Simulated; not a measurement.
Nudged elastic band run: Ca₈SiCl₄F₁₆

input.yaml

```yaml
crystal:
  lattice:
    - [7.445127, 0.0, 0.0]
    - [0.0, 5.2645, 0.0]
    - [0.0, 0.0, 18.583845]
  atoms:
    - { symbol: Ca, position: [0.0, 0.0, 0.0538102] }
    - { symbol: F, position: [0.25, 0.25, 0.0538102] }
    - { symbol: F, position: [-1.502e-05, 0.24278817, 0.16032574] }
    - { symbol: Ca, position: [0.75009083, 0.49999889, 0.15692859] }
    - { symbol: F, position: [-8.46e-06, 0.75731867, 0.1602393] }
    - { symbol: F, position: [0.25, 0.75, 0.0538102] }
    - { symbol: Ca, position: [0.24988202, 0.49999276, 0.15693278] }
    - { symbol: F, position: [0.49998027, 0.75715687, 0.16032203] }
    - { symbol: F, position: [0.75, 0.75, 0.0538102] }
    - { symbol: Ca, position: [0.5, 0.0, 0.0538102] }
    - { symbol: F, position: [0.75, 0.25, 0.0538102] }
    - { symbol: F, position: [0.49998493, 0.24277743, 0.16036695] }
    - { symbol: Ca, position: [0.49996262, -0.00027055, 0.27313271] }
    - { symbol: F, position: [0.75024806, 0.25453884, 0.26807604] }
    - { symbol: F, position: [0.49995001, 0.25235776, 0.3796438] }
    - { symbol: Ca, position: [0.24984902, 0.49959183, 0.36896671] }
    - { symbol: F, position: [0.49997716, 0.74558703, 0.37833108] }
    - { symbol: F, position: [0.75048053, 0.744862, 0.26789162] }
    - { symbol: Ca, position: [0.75006604, 0.49956525, 0.36894353] }
    - { symbol: F, position: [-7.163e-05, 0.74711814, 0.37962734] }
    - { symbol: F, position: [0.24945733, 0.74486183, 0.26790759] }
    - { symbol: Ca, position: [-2.94e-05, -0.00019477, 0.27332466] }
    - { symbol: F, position: [0.24968586, 0.25455749, 0.26808088] }
    - { symbol: F, position: [-3.7e-05, 0.25265428, 0.38007656] }
    - { symbol: Si, position: [0.49902891, 0.75386684, 0.59106524] }
    - { symbol: Cl, position: [0.4990905, 0.37160784, 0.59065321] }
    - { symbol: Cl, position: [0.72745379, 0.86784283, 0.54010304] }
    - { symbol: Cl, position: [0.27089629, 0.86760775, 0.53984458] }
    - { symbol: Cl, position: [0.49862973, 0.86665829, 0.69635305] }
basis:
  ecutwfc: 420.0
kpoints:
  mp_grid: { grid: [2, 2, 1] }
hamiltonian:
  xc: pbe
  pseudopotentials: { kind: paw, paw: { folder: soft_1 } }
scf:
  occupations: { method: gaussian, width: 0.02 }
  lower_state_search: "off"
neb:
  images: 5
  f_tol: 0.03
  initial_path: idpp
  max_iterations: 70
  constraints: [{ sites: [0, 1, 5, 8, 9, 10] }]
  final_atoms:
    - { symbol: Ca, position: [0.0, 0.0, 0.05381018] }
    - { symbol: F, position: [0.25000001, 0.25, 0.05381018] }
    - { symbol: F, position: [0.00013324, 0.24173151, 0.16029188] }
    - { symbol: Ca, position: [0.74978995, 0.50002614, 0.15635616] }
    - { symbol: F, position: [0.00034667, 0.7557308, 0.1610445] }
    - { symbol: F, position: [0.25000001, 0.75, 0.05381018] }
    - { symbol: Ca, position: [0.25059984, 0.49978607, 0.15644227] }
    - { symbol: F, position: [0.50000556, 0.75787091, 0.15975955] }
    - { symbol: F, position: [0.75000003, 0.75, 0.05381018] }
    - { symbol: Ca, position: [0.50000002, 0.0, 0.05381018] }
    - { symbol: F, position: [0.75000003, 0.25, 0.05381018] }
    - { symbol: F, position: [0.50028048, 0.24365463, 0.16243781] }
    - { symbol: Ca, position: [0.50034302, 0.0042429, 0.27310921] }
    - { symbol: F, position: [0.75683946, 0.25464075, 0.27036678] }
    - { symbol: F, position: [0.50059807, 0.25676423, 0.3775256] }
    - { symbol: Ca, position: [0.25439885, 0.50536253, 0.37085756] }
    - { symbol: F, position: [0.50093648, 0.75212788, 0.37995288] }
    - { symbol: F, position: [0.74646221, 0.74424932, 0.26747203] }
    - { symbol: Ca, position: [0.7466738, 0.5046525, 0.37028518] }
    - { symbol: F, position: [-1.9e-06, 0.74193128, 0.37509074] }
    - { symbol: F, position: [0.25424181, 0.74468907, 0.26782102] }
    - { symbol: Ca, position: [0.00050742, -0.00737836, 0.27061407] }
    - { symbol: F, position: [0.24406155, 0.25527967, 0.27042302] }
    - { symbol: F, position: [-0.00054507, 0.24714151, 0.38670541] }
    - { symbol: Si, position: [0.44741302, 0.84634051, 0.61968471] }
    - { symbol: Cl, position: [0.07505403, 1.17864726, 0.50515581] }
    - { symbol: Cl, position: [0.63094756, 1.15666654, 0.61335869] }
    - { symbol: Cl, position: [0.14671688, 1.13711631, 0.61229425] }
    - { symbol: Cl, position: [0.39142662, 0.84660817, 0.73272232] }
  order_check: true
```

Launched with:

```bash
$ dft run input.yaml --threads 4 --pin off --max-ram 10240MiB --backend cpu --events-out ev --progress --plain --runs-dir out
```

Output, in part (warnings, iteration lines):

```
NEB end point (image 0): max|allowed force component| = 7.073e-3 eV/Å (the criterion of neb.relax_end_points is 1.000e-2)
NEB end point (image 6): max|allowed force component| = 2.986e-2 eV/Å (the criterion of neb.relax_end_points is 1.000e-2)
NEB iter   1: max|band force component| = 4.824e0 eV/Å  barrier→ = 5.1335 eV  barrier← = 1.1240 eV  Δτ_max = 0.2000 Å  (87 SCF iters)
NEB iter   2: max|band force component| = 3.878e0 eV/Å  barrier→ = 4.6377 eV  barrier← = 0.6282 eV  Δτ_max = 0.2000 Å  (41 SCF iters)
NEB iter   3: max|band force component| = 1.812e0 eV/Å  barrier→ = 4.4452 eV  barrier← = 0.4357 eV  Δτ_max = 0.2000 Å  (42 SCF iters)
NEB iter   4: max|band force component| = 6.629e-1 eV/Å  barrier→ = 4.3654 eV  barrier← = 0.3559 eV  Δτ_max = 0.2000 Å  (41 SCF iters)
NEB iter   5: max|band force component| = 1.023e0 eV/Å  barrier→ = 4.3816 eV  barrier← = 0.3721 eV  Δτ_max = 0.1015 Å  (40 SCF iters)
NEB iter   6: max|band force component| = 9.503e-1 eV/Å  barrier→ = 4.3605 eV  barrier← = 0.3510 eV  Δτ_max = 0.1014 Å  (38 SCF iters)
NEB iter   7: max|band force component| = 1.088e0 eV/Å  barrier→ = 4.3317 eV  barrier← = 0.3222 eV  Δτ_max = 0.2000 Å  (37 SCF iters)
NEB iter   8: max|band force component| = 1.380e0 eV/Å  barrier→ = 4.2603 eV  barrier← = 0.2508 eV  Δτ_max = 0.2000 Å  (38 SCF iters)
[... lines left out ...]
Error: NEB band did not converge after 70 iterations, 1 of which met `neb.f_tol` and sent the band, or an image, back on the path (`neb.climbing`): max|band force component| = 5.48e-2 eV/Å (threshold 3.0e-2); raise `neb.max_iterations` in a new run, which can start from the last band evaluated …
```

The run ended unconverged. The band force fell under the threshold earlier too, but the program's further tests of the path sent the band on. The band didn't meet its force threshold, so its energies are provisional: the largest band force was still 0.05 eV/Å, and over the last iterations the top stayed at 4.31 eV. Neighbouring images lie up to 4.9 Å apart, so the band is torn or far too coarse. Inner images lie below an end point, which means an intermediate or an end that isn't the lowest structure nearby. Limits of this set-up: coarse k mesh, slab without dipole correction, no dispersion correction for a molecule that may bind weakly, a typed lattice constant that wasn't relaxed here.

Final band (atoms are numbered from 1 in the order of the input):

```json
{"image": "0", "path coordinate (Å)": "0.00", "energy (eV)": "0.00", "Si25–Cl26 (Å)": "2.01", "Si25–Cl28 (Å)": "2.04", "Cl26–Cl28 (Å)": "3.26"}
{"image": "1", "path coordinate (Å)": "4.95", "energy (eV)": "0.01", "Si25–Cl26 (Å)": "2.01", "Si25–Cl28 (Å)": "2.03", "Cl26–Cl28 (Å)": "3.26"}
{"image": "2", "path coordinate (Å)": "9.89", "energy (eV)": "-0.22", "Si25–Cl26 (Å)": "2.03", "Si25–Cl28 (Å)": "2.04", "Cl26–Cl28 (Å)": "3.30"}
{"image": "3", "path coordinate (Å)": "14.84", "energy (eV)": "4.31", "Si25–Cl26 (Å)": "3.40", "Si25–Cl28 (Å)": "2.30", "Cl26–Cl28 (Å)": "2.31"}
{"image": "4", "path coordinate (Å)": "18.69", "energy (eV)": "4.02", "Si25–Cl26 (Å)": "4.00", "Si25–Cl28 (Å)": "2.71", "Cl26–Cl28 (Å)": "2.07"}
{"image": "5", "path coordinate (Å)": "22.55", "energy (eV)": "0.01", "Si25–Cl26 (Å)": "2.03", "Si25–Cl28 (Å)": "2.01", "Cl26–Cl28 (Å)": "3.27"}
{"image": "6", "path coordinate (Å)": "26.40", "energy (eV)": "4.01", "Si25–Cl26 (Å)": "3.91", "Si25–Cl28 (Å)": "2.72", "Cl26–Cl28 (Å)": "2.07"}
```

The run took 69 min on 4 threads of Arm Neoverse V1, on a shared host, peak memory 4 GiB.
